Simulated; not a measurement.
# In2SbAs: lattice vibrations and screening, part 2 of 4

This session takes In2SbAs and sets out to relax the cell, relax to small forces and stress, compute the phonons at Γ and, if it has a gap, its response to an electric field and read the electric field gradients at the nuclei.

DFT PBEsol, scalar-relativistic, plane waves, PAW. Earlier steps stand in the parts before.

**3. Relaxing cell and atoms**

Contents of input.yaml:

```yaml
crystal:
  lattice:
    - [2.2698330372, 1.3104887151, 7.4013705548]
    - [-2.2698330372, 1.3104887151, 7.4013705548]
    - [0.0, -2.6209774301, 7.4013705548]
  atoms:
    - { symbol: In, position: [0.995089, 0.995089, 0.995089] }
    - { symbol: In, position: [0.504867, 0.504867, 0.504867] }
    - { symbol: Sb, position: [0.375309, 0.375309, 0.375309] }
    - { symbol: As, position: [0.874735, 0.874735, 0.874735] }
basis:
  ecutwfc: 420
kpoints:
  mp_grid: { grid: [12, 12, 12] }
hamiltonian:
  xc: pbesol
scf:
  occupations: { method: gaussian, width: 0.1 }
output:
  forces: true
  stress: true
  eigenvalues: true
relax:
  adjacent_minimum: "off"
  f_tol: 0.005
  max_steps: 80
  cell: { stress_tol: 0.05 }
```

Launch:

```
$ dft run input.yaml --threads 2 --pin off --max-ram 7168MiB --backend cpu --events-out ev --progress --plain --runs-dir out
```

What it wrote:

```text
Warning: RAYON_NUM_THREADS=2 ignored (pool sized by the plan → 2); use --threads N
basis.fft_grid_basis auto: the FFT boxes are laid along the combinations [[1, 0, -1], [0, 1, -1], [0, 0, 1]] of the cell's own vectors, 4.540, 4.540 and 7.852 Å long. The dense box has 32×32×54 points. Along the cell's own vectors, as sized, it would have 54×54×54, 2.85 times as many. Of the 6 symmetry operations that the crystal satisfies within crystal.symmetry.tolerance (time reversal apart; of a slab, those that keep its plane) the dense box along the cell's own vectors carries 6, and the one as laid loses 4 of those. basis.fft_grid_basis: typed keeps the cell's own vectors: state it where this run's energies or levels are differenced outside the engine with another run's, or held beside a run that keeps those vectors.
Engine: dft, x86_64-unknown-linux-gnu
Pseudopotentials: kind: paw
Pseudopotential: In, paw, valence charge 13, recommended cutoff 420 eV (normal), In.paw
Pseudopotential: Sb, paw, valence charge 15, recommended cutoff 420 eV (normal), Sb.paw
Pseudopotential: As, paw, valence charge 15, recommended cutoff 420 eV (normal), As.paw
Functional definition: PBEsol
  exchange = pbesol_x
  correlation = pbesol_c
Crystal: 4 atoms, lattice volume = 132.096 Å³
Basis set: ecut = 420 eV, 2575 PW (Γ), FFT grids on a1−a3, a2−a3, a3, exchange–correlation on 64×64×108 points (8 copies of the dense FFT grid, shifted against one another)
Bands: 34, of which v1, the nominal top of the filled ones, is band 28 counted from 1 (27 counted from 0)
Symmetry: 6 space group operations
Space group: R3m (ITA 160), of the structure as read, at distance tolerance 5.1e-5 Å
k-points: 189 of 1728 (time reversal used)
Non-local potential: In, projectors of the file, l = 0: 2, l = 1: 2, l = 2: 2, l = 3: 2
Non-local potential: Sb, projectors of the file, l = 0: 2, l = 1: 2, l = 2: 2, l = 3: 2
Non-local potential: As, projectors of the file, l = 0: 2, l = 1: 2, l = 2: 3, l = 3: 1
PAW form: soft (Blöchl's): semilocal exchange-correlation on the pseudo side does not see the compensation charge
PAW frozen core: In, regenerated for the run's functional, and the local potential with it (the file was generated under x = pbe(κ = 0.804, μ = 0.2195149727645171), c = pbe(β = 0.06672455060314922))
PAW frozen core: Sb, regenerated for the run's functional, and the local potential with it (the file was generated under x = pbe(κ = 0.804, μ = 0.2195149727645171), c = pbe(β = 0.06672455060314922))
PAW frozen core: As, regenerated for the run's functional, and the local potential with it (the file was generated under x = pbe(κ = 0.804, μ = 0.2195149727645171), c = pbe(β = 0.06672455060314922))
PAW one-centre angular grid: In, 590 points (default); XC on 64 Gauss nodes
PAW one-centre angular grid: Sb, 590 points (default); XC on 64 Gauss nodes
PAW one-centre angular grid: As, 590 points (default); XC on 64 Gauss nodes
Initial density: superposition of atomic densities (neutral atoms: chi_scale 0, normalization atom), corrected by the library's trained network
Initial wavefunctions: pseudopotential atomic-orbital guess
Functional: x = pbesol(κ = 0.804, μ = 0.12345679012345678), c = pbesol(β = 0.046)
SCF iter   1: F=—  HF=-22272.347458 eV  |F-HF|=—  |Δ(HF+E_count)|=         —  Δρ=4.09e-3  dr2=5.07e-2  ethr=1.77e-3  ⟨swp⟩=6.3  Hψ=26473  notcnv=0
preconditioner: auto → Kerker (q_TF=auto, 2.365 Å⁻¹)  [metal: Δε(μ)=0.032 eV  Ē_g=13.298 eV  σ=0.100 eV  W_gap=0.18  n_scr=28 (ndim 8)  ℏωp=19.4 eV  f_vac=0.124  D(μ)=0.12/eV (n_scr^D=0)]
SCF iter   2: F=—  HF=-22272.334140 eV  |F-HF|=—  |Δ(HF+E_count)|=   1.33e-2  Δρ=2.46e-3  dr2=2.10e-2  ethr=9.06e-5  ⟨swp⟩=1.1  Hψ=7949  notcnv=0
SCF iter   3: F=—  HF=-22272.329896 eV  |F-HF|=—  |Δ(HF+E_count)|=   4.24e-3  Δρ=9.76e-4  dr2=3.71e-3  ethr=3.75e-5  ⟨swp⟩=3.0  Hψ=11536  notcnv=0  defer=1
SCF iter   4: F=—  HF=-22272.329401 eV  |F-HF|=—  |Δ(HF+E_count)|=   4.95e-4  Δρ=5.74e-4  dr2=1.43e-3  ethr=6.63e-6  ⟨swp⟩=2.0  Hψ=11292  notcnv=0  defer=1
SCF iter   5: F=—  HF=-22272.329481 eV  |F-HF|=—  |Δ(HF+E_count)|=   7.97e-5  Δρ=3.39e-4  dr2=2.48e-4  ethr=2.55e-6  ⟨swp⟩=3.0  Hψ=11447  notcnv=0  defer=1
SCF iter   6: F=—  HF=-22272.329478 eV  |F-HF|=—  |Δ(HF+E_count)|=   3.13e-6  Δρ=2.11e-4  dr2=7.31e-5  ethr=4.44e-7  ⟨swp⟩=2.0  Hψ=11433  notcnv=0  defer=1
SCF iter   7: F=—  HF=-22272.329450 eV  |F-HF|=—  |Δ(HF+E_count)|=   2.76e-5  Δρ=5.32e-5  dr2=1.50e-5  ethr=1.30e-7  ⟨swp⟩=2.0  Hψ=11496  notcnv=0  defer=161
SCF iter   8: F=—  HF=-22272.329452 eV  |F-HF|=—  |Δ(HF+E_count)|=   1.74e-6  Δρ=2.42e-5  dr2=2.87e-6  ethr=2.68e-8  ⟨swp⟩=2.0  Hψ=7632  notcnv=0  defer=173
SCF iter   9: F=—  HF=-22272.329453 eV  |F-HF|=—  |Δ(HF+E_count)|=   1.09e-6  Δρ=1.05e-5  dr2=2.89e-7  ethr=5.13e-9  ⟨swp⟩=2.1  Hψ=11429  notcnv=0  defer=174
SCF iter  10: F=-22272.329453 eV  HF=-22272.329453 eV  |F-HF|=4.56e-8  |Δ(HF+E_count)|=   1.26e-7  Δρ=3.90e-6  dr2=2.91e-8  ethr=1.79e-10  ⟨swp⟩=10.2  Hψ=28155  notcnv=0
SCF 1 converged in 10 iterations: F = -22272.329453 eV  dr2 = 2.91e-8
relax step   1: F+E_penalty+E_count = -22272.32945300 eV  Δ(F+E_penalty+E_count) = +0.000e0 eV  max|allowed force component| = 4.396e-2 eV/Å  Δτ_max = 0.0000 Å  P = -2.178 GPa  Ω = 132.096 Å³  (10 SCF iters, dr2 threshold 1.00e-7 eV, accepted)
Crystal: 4 atoms, lattice volume = 121.760 Å³
Basis set: ecut = 420 eV, 2437 PW (Γ), FFT grids on a1−a3, a2−a3, a3, exchange–correlation on 64×64×108 points (8 copies of the dense FFT grid, shifted against one another)
Initial density: handed on by an earlier stage of this run
Initial wavefunctions: those handed on with the density
iter 1 solved again at ethr=1.77e-5 eV; its pass at ethr=3.10e-3 eV (dr2=9.88e-3 eV) is discarded
SCF iter   1: F=—  HF=-22272.359365 eV  |F-HF|=—  |Δ(HF+E_count)|=         —  Δρ=2.50e-3  dr2=9.20e-3  ethr=1.77e-5  ⟨swp⟩=2.2  Hψ=34981  notcnv=0
preconditioner: auto → Resta (q_TF=auto, 2.397 Å⁻¹)  ε∞=3.2  [insulator: Δε(μ)=0.115 eV  Ē_g=13.620 eV  σ=0.100 eV  W_gap=0.52  n_scr=28 (ndim 8)  ℏωp=20.2 eV  f_vac=0.071  D(μ)=0.08/eV (n_scr^D=0)  ε∞_Penn≈3.2]
SCF iter   2: F=—  HF=-22272.358371 eV  |F-HF|=—  |Δ(HF+E_count)|=   9.94e-4  Δρ=1.39e-3  dr2=2.95e-3  ethr=1.64e-5  ⟨swp⟩=1.0  Hψ=6434  notcnv=0
preconditioner: auto → Kerker (q_TF=auto, 2.397 Å⁻¹)  [metal: Δε(μ)=0.097 eV  Ē_g=13.625 eV  σ=0.100 eV  W_gap=0.46  n_scr=28 (ndim 8)  ℏωp=20.2 eV  f_vac=0.075  D(μ)=0.09/eV (n_scr^D=0)]
SCF iter   3: F=—  HF=-22272.358361 eV  |F-HF|=—  |Δ(HF+E_count)|=   1.05e-5  Δρ=3.09e-4  dr2=2.89e-4  ethr=5.27e-6  ⟨swp⟩=2.0  Hψ=7540  notcnv=0
SCF iter   4: F=—  HF=-22272.358441 eV  |F-HF|=—  |Δ(HF+E_count)|=   8.03e-5  Δρ=1.50e-4  dr2=7.90e-5  ethr=5.17e-7  ⟨swp⟩=2.0  Hψ=11660  notcnv=0
SCF iter   5: F=—  HF=-22272.358454 eV  |F-HF|=—  |Δ(HF+E_count)|=   1.24e-5  Δρ=7.19e-5  dr2=1.84e-5  ethr=1.41e-7  ⟨swp⟩=2.0  Hψ=11721  notcnv=0
SCF iter   6: F=—  HF=-22272.358459 eV  |F-HF|=—  |Δ(HF+E_count)|=   5.32e-6  Δρ=2.92e-5  dr2=2.67e-6  ethr=3.28e-8  ⟨swp⟩=2.0  Hψ=11721  notcnv=0
SCF iter   7: F=—  HF=-22272.358459 eV  |F-HF|=—  |Δ(HF+E_count)|=   4.59e-7  Δρ=9.64e-6  dr2=6.42e-7  ethr=4.77e-9  ⟨swp⟩=2.0  Hψ=7811  notcnv=0
SCF iter   8: F=-22272.358459 eV  HF=-22272.358459 eV  |F-HF|=3.08e-8  |Δ(HF+E_count)|=   3.87e-9  Δρ=5.74e-6  dr2=1.43e-7  ethr=7.14e-10  ⟨swp⟩=5.5  Hψ=22865  notcnv=0
SCF 2 converged in 8 iterations: F = -22272.358459 eV  dr2 = 1.43e-7
relax step   2: F+E_penalty+E_count = -22272.35845931 eV  Δ(F+E_penalty+E_count) = -2.901e-2 eV  max|allowed force component| = 1.767e-1 eV/Å  Δτ_max = 0.0204 Å  P = +1.574 GPa  Ω = 121.760 Å³  energy of the carried Pulay correction = +1.869e-3 eV  (8 SCF iters, dr2 threshold 4.00e-7 eV, accepted)
Crystal: 4 atoms, lattice volume = 125.805 Å³
Basis set: ecut = 420 eV, 2467 PW (Γ), FFT grids on a1−a3, a2−a3, a3, exchange–correlation on 64×64×108 points (8 copies of the dense FFT grid, shifted against one another)
iter 1 solved again at ethr=4.93e-6 eV; its pass at ethr=3.10e-3 eV (dr2=2.76e-3 eV) is discarded
SCF iter   1: F=—  HF=-22272.378007 eV  |F-HF|=—  |Δ(HF+E_count)|=         —  Δρ=1.43e-3  dr2=2.61e-3  ethr=4.93e-6  ⟨swp⟩=2.0  Hψ=33994  notcnv=0
preconditioner: auto → Kerker (q_TF=auto, 2.384 Å⁻¹)  [metal: Δε(μ)=0.020 eV  Ē_g=13.501 eV  σ=0.100 eV  W_gap=0.11  n_scr=28 (ndim 8)  ℏωp=19.9 eV  f_vac=0.100  D(μ)=0.14/eV (n_scr^D=0)]
SCF iter   2: F=—  HF=-22272.377705 eV  |F-HF|=—  |Δ(HF+E_count)|=   3.02e-4  Δρ=8.01e-4  dr2=1.07e-3  ethr=4.67e-6  ⟨swp⟩=1.0  Hψ=6426  notcnv=0
SCF iter   3: F=—  HF=-22272.377650 eV  |F-HF|=—  |Δ(HF+E_count)|=   5.51e-5  Δρ=1.90e-4  dr2=1.30e-4  ethr=1.90e-6  ⟨swp⟩=2.8  Hψ=9473  notcnv=0
SCF iter   4: F=—  HF=-22272.377688 eV  |F-HF|=—  |Δ(HF+E_count)|=   3.75e-5  Δρ=8.33e-5  dr2=2.29e-5  ethr=2.32e-7  ⟨swp⟩=2.0  Hψ=11721  notcnv=0
SCF iter   5: F=—  HF=-22272.377695 eV  |F-HF|=—  |Δ(HF+E_count)|=   7.14e-6  Δρ=4.58e-5  dr2=7.55e-6  ethr=4.08e-8  ⟨swp⟩=2.0  Hψ=11710  notcnv=0
SCF iter   6: F=—  HF=-22272.377696 eV  |F-HF|=—  |Δ(HF+E_count)|=   1.19e-6  Δρ=1.39e-5  dr2=6.94e-7  ethr=1.35e-8  ⟨swp⟩=2.0  Hψ=11722  notcnv=0
SCF iter   7: F=-22272.377696 eV  HF=-22272.377696 eV  |F-HF|=9.82e-8  |Δ(HF+E_count)|=   6.59e-8  Δρ=4.84e-6  dr2=1.75e-7  ethr=7.14e-10  ⟨swp⟩=6.0  Hψ=26211  notcnv=0
SCF 3 converged in 7 iterations: F = -22272.377696 eV  dr2 = 1.75e-7
relax step   3: F+E_penalty+E_count = -22272.37769610 eV  Δ(F+E_penalty+E_count) = -1.924e-2 eV  max|allowed force component| = 4.505e-2 eV/Å  Δτ_max = 0.0218 Å  P = -0.131 GPa  Ω = 125.805 Å³  energy of the carried Pulay correction = +1.120e-3 eV  (7 SCF iters, dr2 threshold 4.00e-7 eV, accepted)
Crystal: 4 atoms, lattice volume = 125.553 Å³
iter 1 solved again at ethr=3.00e-7 eV; its pass at ethr=3.10e-3 eV (dr2=1.68e-4 eV) is discarded
SCF iter   1: F=—  HF=-22272.378121 eV  |F-HF|=—  |Δ(HF+E_count)|=         —  Δρ=3.35e-4  dr2=1.69e-4  ethr=3.00e-7  ⟨swp⟩=2.9  Hψ=32557  notcnv=0
preconditioner: auto → Kerker (q_TF=auto, 2.385 Å⁻¹)  [metal: Δε(μ)=0.082 eV  Ē_g=13.505 eV  σ=0.100 eV  W_gap=0.38  n_scr=28 (ndim 8)  ℏωp=19.9 eV  f_vac=0.094  D(μ)=0.13/eV (n_scr^D=0)]
SCF iter   2: F=—  HF=-22272.378092 eV  |F-HF|=—  |Δ(HF+E_count)|=   2.97e-5  Δρ=1.67e-4  dr2=7.46e-5  ethr=3.00e-7  ⟨swp⟩=1.0  Hψ=6522  notcnv=0
SCF iter   3: F=—  HF=-22272.378078 eV  |F-HF|=—  |Δ(HF+E_count)|=   1.33e-5  Δρ=4.58e-5  dr2=2.03e-5  ethr=1.33e-7  ⟨swp⟩=2.0  Hψ=6779  notcnv=0
SCF iter   4: F=—  HF=-22272.378074 eV  |F-HF|=—  |Δ(HF+E_count)|=   3.97e-6  Δρ=2.33e-5  dr2=3.84e-6  ethr=3.62e-8  ⟨swp⟩=2.0  Hψ=11712  notcnv=0
SCF iter   5: F=—  HF=-22272.378073 eV  |F-HF|=—  |Δ(HF+E_count)|=   1.10e-6  Δρ=1.45e-5  dr2=1.30e-6  ethr=6.86e-9  ⟨swp⟩=2.0  Hψ=11699  notcnv=0
SCF iter   6: F=—  HF=-22272.378073 eV  |F-HF|=—  |Δ(HF+E_count)|=   3.06e-7  Δρ=6.93e-6  dr2=1.77e-7  ethr=2.32e-9  ⟨swp⟩=2.0  Hψ=11716  notcnv=0
SCF iter   7: F=-22272.378073 eV  HF=-22272.378073 eV  |F-HF|=4.61e-9  |Δ(HF+E_count)|=   6.87e-9  Δρ=2.62e-6  dr2=2.91e-8  ethr=2.26e-10  ⟨swp⟩=4.9  Hψ=19138  notcnv=0
SCF 4 converged in 7 iterations: F = -22272.378073 eV  dr2 = 2.91e-8
relax step   4: F+E_penalty+E_count = -22272.37807294 eV  Δ(F+E_penalty+E_count) = -3.768e-4 eV  max|allowed force component| = 1.029e-2 eV/Å  Δτ_max = 0.0070 Å  P = -0.025 GPa  Ω = 125.553 Å³  energy of the carried Pulay correction = +1.166e-3 eV  (7 SCF iters, dr2 threshold 1.27e-7 eV, accepted)
Crystal: 4 atoms, lattice volume = 125.467 Å³
iter 1 solved again at ethr=2.98e-8 eV; its pass at ethr=3.10e-3 eV (dr2=1.67e-5 eV) is discarded
SCF iter   1: F=—  HF=-22272.378117 eV  |F-HF|=—  |Δ(HF+E_count)|=         —  Δρ=8.59e-5  dr2=1.55e-5  ethr=2.98e-8  ⟨swp⟩=2.5  Hψ=31580  notcnv=0
preconditioner: auto → Kerker (q_TF=auto, 2.385 Å⁻¹)  [metal: Δε(μ)=0.082 eV  Ē_g=13.508 eV  σ=0.100 eV  W_gap=0.38  n_scr=28 (ndim 8)  ℏωp=19.9 eV  f_vac=0.094  D(μ)=0.13/eV (n_scr^D=0)]
SCF iter   2: F=—  HF=-22272.378118 eV  |F-HF|=—  |Δ(HF+E_count)|=   2.78e-7  Δρ=4.76e-5  dr2=8.24e-6  ethr=2.77e-8  ⟨swp⟩=1.0  Hψ=6426  notcnv=0
SCF iter   3: F=—  HF=-22272.378114 eV  |F-HF|=—  |Δ(HF+E_count)|=   3.31e-6  Δρ=1.36e-5  dr2=2.03e-6  ethr=1.47e-8  ⟨swp⟩=2.0  Hψ=7038  notcnv=0
SCF iter   4: F=—  HF=-22272.378115 eV  |F-HF|=—  |Δ(HF+E_count)|=   1.01e-6  Δρ=7.47e-6  dr2=3.97e-7  ethr=3.62e-9  ⟨swp⟩=2.0  Hψ=11718  notcnv=0
SCF iter   5: F=—  HF=-22272.378115 eV  |F-HF|=—  |Δ(HF+E_count)|=   1.01e-7  Δρ=4.46e-6  dr2=7.32e-8  ethr=7.09e-10  ⟨swp⟩=2.0  Hψ=11717  notcnv=0
SCF iter   6: F=—  HF=-22272.378115 eV  |F-HF|=—  |Δ(HF+E_count)|=   1.55e-8  Δρ=2.27e-6  dr2=1.71e-8  ethr=1.31e-10  ⟨swp⟩=2.0  Hψ=11719  notcnv=0
SCF iter   7: F=-22272.378115 eV  HF=-22272.378115 eV  |F-HF|=7.42e-10  |Δ(HF+E_count)|=   3.22e-9  Δρ=8.55e-7  dr2=2.86e-9  ethr=1.18e-11  ⟨swp⟩=4.9  Hψ=19863  notcnv=0
SCF 5 converged in 7 iterations: F = -22272.378115 eV  dr2 = 2.86e-9
relax step   5: F+E_penalty+E_count = -22272.37811533 eV  Δ(F+E_penalty+E_count) = -4.240e-5 eV  max|allowed force component| = 1.593e-3 eV/Å  Δτ_max = 0.0017 Å  P = +0.003 GPa  Ω = 125.467 Å³  energy of the carried Pulay correction = +1.181e-3 eV  (7 SCF iters, dr2 threshold 6.62e-9 eV, accepted)
Basis set: ecut = 420 eV, 2467 PW (Γ), FFT grids on a1−a3, a2−a3, a3, exchange–correlation on 60×60×108 points (8 copies of the dense FFT grid, shifted against one another)
Initial wavefunctions: pseudopotential atomic-orbital guess (no wavefunctions were taken with the density)
iter 1 solved again at ethr=4.31e-7 eV; its pass at ethr=3.10e-3 eV (dr2=2.41e-4 eV) is discarded
SCF iter   1: F=—  HF=-22272.376898 eV  |F-HF|=—  |Δ(HF+E_count)|=         —  Δρ=6.48e-5  dr2=9.31e-7  ethr=4.31e-7  ⟨swp⟩=3.0  Hψ=43502  notcnv=0
preconditioner: auto → Kerker (q_TF=auto, 2.385 Å⁻¹)  [metal: Δε(μ)=0.079 eV  Ē_g=13.508 eV  σ=0.100 eV  W_gap=0.37  n_scr=28 (ndim 8)  ℏωp=19.9 eV  f_vac=0.094  D(μ)=0.13/eV (n_scr^D=0)]
SCF iter   2: F=—  HF=-22272.376900 eV  |F-HF|=—  |Δ(HF+E_count)|=   2.04e-6  Δρ=3.30e-5  dr2=2.59e-7  ethr=1.66e-9  ⟨swp⟩=2.1  Hψ=10780  notcnv=0
SCF iter   3: F=—  HF=-22272.376901 eV  |F-HF|=—  |Δ(HF+E_count)|=   1.67e-7  Δρ=8.70e-6  dr2=3.37e-8  ethr=4.63e-10  ⟨swp⟩=2.1  Hψ=8749  notcnv=0
SCF iter   4: F=—  HF=-22272.376901 eV  |F-HF|=—  |Δ(HF+E_count)|=   2.76e-9  Δρ=1.47e-6  dr2=3.57e-9  ethr=6.02e-11  ⟨swp⟩=2.0  Hψ=11696  notcnv=0
SCF iter   5: F=—  HF=-22272.376901 eV  |F-HF|=—  |Δ(HF+E_count)|=   1.73e-9  Δρ=5.25e-7  dr2=7.78e-10  ethr=6.37e-12  ⟨swp⟩=2.0  Hψ=11705  notcnv=0
SCF iter   6: F=—  HF=-22272.376901 eV  |F-HF|=—  |Δ(HF+E_count)|=  8.00e-11  Δρ=1.73e-7  dr2=2.16e-10  ethr=1.39e-12  ⟨swp⟩=2.0  Hψ=7135  notcnv=0
SCF iter   7: F=—  HF=-22272.376901 eV  |F-HF|=—  |Δ(HF+E_count)|=  7.28e-12  Δρ=8.63e-8  dr2=4.07e-11  ethr=1.00e-12  ⟨swp⟩=1.2  Hψ=6458  notcnv=0
SCF iter   8: F=-22272.376901 eV  HF=-22272.376901 eV  |F-HF|=7.28e-12  |Δ(HF+E_count)|=  7.28e-12  Δρ=3.42e-8  dr2=4.94e-12  ethr=1.00e-12  ⟨swp⟩=4.6  Hψ=20456  notcnv=0
SCF 6 converged in 8 iterations: F = -22272.376901 eV  dr2 = 4.94e-12
relax step   6: F+E_penalty+E_count = -22272.37690061 eV  Δ(F+E_penalty+E_count) = +1.215e-3 eV  max|allowed force component| = 1.570e-3 eV/Å  Δτ_max = 0.0000 Å  P = +0.004 GPa  Ω = 125.467 Å³  stress off target by 4.34e-3 GPa  SCF on the basis re-selected at this cell (its energy is not comparable with the rows above)  (8 SCF iters)
basis re-selected at this cell: Δ(F+E_penalty+E_count) = +1.215e-3 eV, ΔP = +0.001 GPa vs the last step (what re-selecting the basis moved, of the pressure what is left beyond the Pulay correction that the steps carried, after the strain that the cell walked since its last selection, with what the two solves' SCF thresholds leave and, on support functions, any second-order correction that the steps lacked; it is no measure of the basis error at this ecutwfc). The dense FFT grid was sized anew with the basis: this SCF ran on 30×30×54 points, the steps before it on 32×32×54, so part of this shift can come from that change (see relax.cell in the input reference). This SCF's stress stands 4.34e-3 GPa from its target on what of the cell is left free (relax.cell.stress_tol is 5.00e-2 GPa) and its largest allowed force component is 1.57e-3 eV/Å (relax.f_tol is 5.00e-3 eV/Å): within both
SCF converged after 8 iterations
Free energy (F): -22272.376901 eV
Harris-Foulkes:  -22272.376901 eV  (|F-HF|=7.28e-12)
Internal energy: -22272.376258 eV  (E = F + TS)
E sigma→0 (E₀):  -22272.376579 eV
Entropy (-TS):   -0.000642 eV (-0.161 meV/atom)
Fermi energy:    7.399807 eV
--- Per-component energies (eV) ---
  E_band       = -592.599640
  E_kinetic    = 797.520953
  E_local      = -6558.405589  (includes V_loc(G=0)·N_el)
  E_nonlocal   = 433.315657
  E_hartree    = 2990.709444
  E_xc         = -642.347326
  E_vxc        = -374.713484  (∫ρ·V_xc dr)
  E_paw        = -14462.432350  (= ΣΔE_a)
  E_vpaw       = -871.736069  (= ΣTr[D̂ρ^β])
  E_aug_tail   = 0.000057  (compensation charges beyond the density's cutoff)
  E_ewald      = -4832.507194
  E_core_change = 1.770091  (= ΣΔE_core)
  E_smearing   = -0.000642  (= −TS)
  E_closure    = 0.000000  (closes the sum)
  Σ components = -22272.376901   (vs F -22272.376901, Δ=0.00e0)
--- Forces (eV/Å), atoms counted from 1 ---
  atom   1  In    -0.00000000     0.00000000     0.00012463
  atom   2  In    -0.00000000    -0.00000000    -0.00003849
  atom   3  Sb     0.00000000    -0.00000000    -0.00157039
  atom   4  As     0.00000000     0.00000000     0.00148432
  max |Σ_I F_I| component: 6.18e-8 eV/Å
--- Stress (GPa, compression-positive) ---
        0.004335       0.000000       0.000000
        0.000000       0.004335      -0.000000
        0.000000      -0.000000       0.002892
  P = ⅓ Tr σ = 0.0039 GPa (0.039 kbar)
--- Band table (eV; the first three rows and the last of 189) ---
  k-point 0: bands = ["-28.0570", "-28.0570", "-28.0475", "-28.0442", "-28.0442", "-21.0498", "-21.0441", "-21.0441", "-21.0238", "-21.0238", "-7.3529", "-7.2891", "-7.2891", "-7.2119", "-7.2119", "-7.1365", "-7.0820", "-7.0820", "-6.9981", "-6.9981", "-4.1658", "-2.4493", "1.5778", "6.0896", "6.0896", "6.4678", "7.1554", "7.3991", "7.3991", "8.2382", "10.5854", "10.5854", "10.6124", "11.3965"]
  k-point 1: bands = ["-28.0570", "-28.0570", "-28.0475", "-28.0442", "-28.0442", "-21.0497", "-21.0442", "-21.0440", "-21.0238", "-21.0237", "-7.3544", "-7.2911", "-7.2869", "-7.2129", "-7.2116", "-7.1349", "-7.0842", "-7.0801", "-6.9991", "-6.9981", "-4.1125", "-2.4047", "1.6068", "5.3907", "6.0114", "6.2422", "7.0236", "7.2356", "7.6125", "8.8191", "10.4391", "10.8053", "10.8228", "11.2360"]
  k-point 2: bands = ["-28.0571", "-28.0570", "-28.0474", "-28.0442", "-28.0442", "-21.0494", "-21.0443", "-21.0439", "-21.0239", "-21.0233", "-7.3601", "-7.2944", "-7.2809", "-7.2153", "-7.2104", "-7.1325", "-7.0884", "-7.0751", "-7.0020", "-6.9980", "-3.9582", "-2.2778", "1.6724", "4.5313", "5.2749", "5.8169", "6.6906", "6.8655", "8.3059", "9.3982", "10.2123", "11.0573", "11.3292", "11.5471"]
  k-point 188: bands = ["-28.0570", "-28.0570", "-28.0475", "-28.0442", "-28.0442", "-21.0498", "-21.0441", "-21.0441", "-21.0238", "-21.0238", "-7.3487", "-7.2881", "-7.2881", "-7.2105", "-7.2105", "-7.1423", "-7.0842", "-7.0842", "-6.9984", "-6.9984", "-3.9557", "-2.9171", "3.4091", "3.6387", "6.2371", "6.2371", "7.0818", "7.0818", "7.5676", "8.8120", "11.2283", "11.2283", "11.3759", "11.3759"]
--- Relaxed structure (5 steps of the walk, 5 accepted, 1 SCFs on fresh bases) ---
  F+E_penalty+E_count = -22272.37690061 eV   max|allowed force component| = 1.570e-3 eV/Å   (the final SCF, on the basis selected at the relaxed cell)
  cell:  # Å, volume = 125.4669 Å³
    - [2.228868895541155, 1.2868380568454871, 7.2907055007895885]
    - [-2.228868895541155, 1.2868380568454871, 7.2907055007895885]
    - [3.501000707945245e-18, -2.5736761136417217, 7.290705500798282]
  atoms:
    - { symbol: In, position: [0.9950511781813507, 0.9950511781813507, 0.9950511781813505] }
    - { symbol: In, position: [0.5046876833619884, 0.5046876833619884, 0.5046876833619883] }
    - { symbol: Sb, position: [0.37569350368239895, 0.37569350368239895, 0.37569350368239884] }
    - { symbol: As, position: [0.8745676347742629, 0.8745676347742629, 0.8745676347742627] }
```

Run time: 13 min. Hardware: 2 threads of Intel Xeon at 2.50GHz (Skylake/Cascade Lake), shared host; peak memory 0.94 GiB.

The steps of the relaxation:

| step | energy from step 1 (eV/cell) | largest force component (eV/Å) | pressure (GPa) | volume (Å³) |
| --- | --- | --- | --- | --- |
| 1 | 0.0000 | 0.0440 | -2.18 | 132.10 |
| 2 | -0.0290 | 0.1767 | 1.57 | 121.76 |
| 3 | -0.0482 | 0.0450 | -0.13 | 125.80 |
| 4 | -0.0486 | 0.0103 | -0.02 | 125.55 |
| 5 | -0.0487 | 0.0016 | 0.00 | 125.47 |
| 6 | -0.0474 | 0.0016 | 0.00 | 125.47 |

Step 1 is the start. Step 6 repeats the geometry before it on a plane-wave basis chosen anew for that cell, so its energy need not be comparable with the rows above.

Lengths and angles in the start's conventional setting:

|  | before | after | change |
| --- | --- | --- | --- |
| a (Å) | 4.540 | 4.458 | -1.8 % |
| b (Å) | 4.540 | 4.458 | -1.8 % |
| c (Å) | 22.204 | 21.872 | -1.5 % |
| volume (Å³/atom) | 33.02 | 31.37 | -5.0 % |
| shortest distance (Å) | 2.672 | 2.635 | -1.4 % |
| space group (0.01 Å) | R3m | R3m | same |

The run keeps the 6 symmetry operations of the start, so it could not have lowered the symmetry.

[end of part 2 of 4]
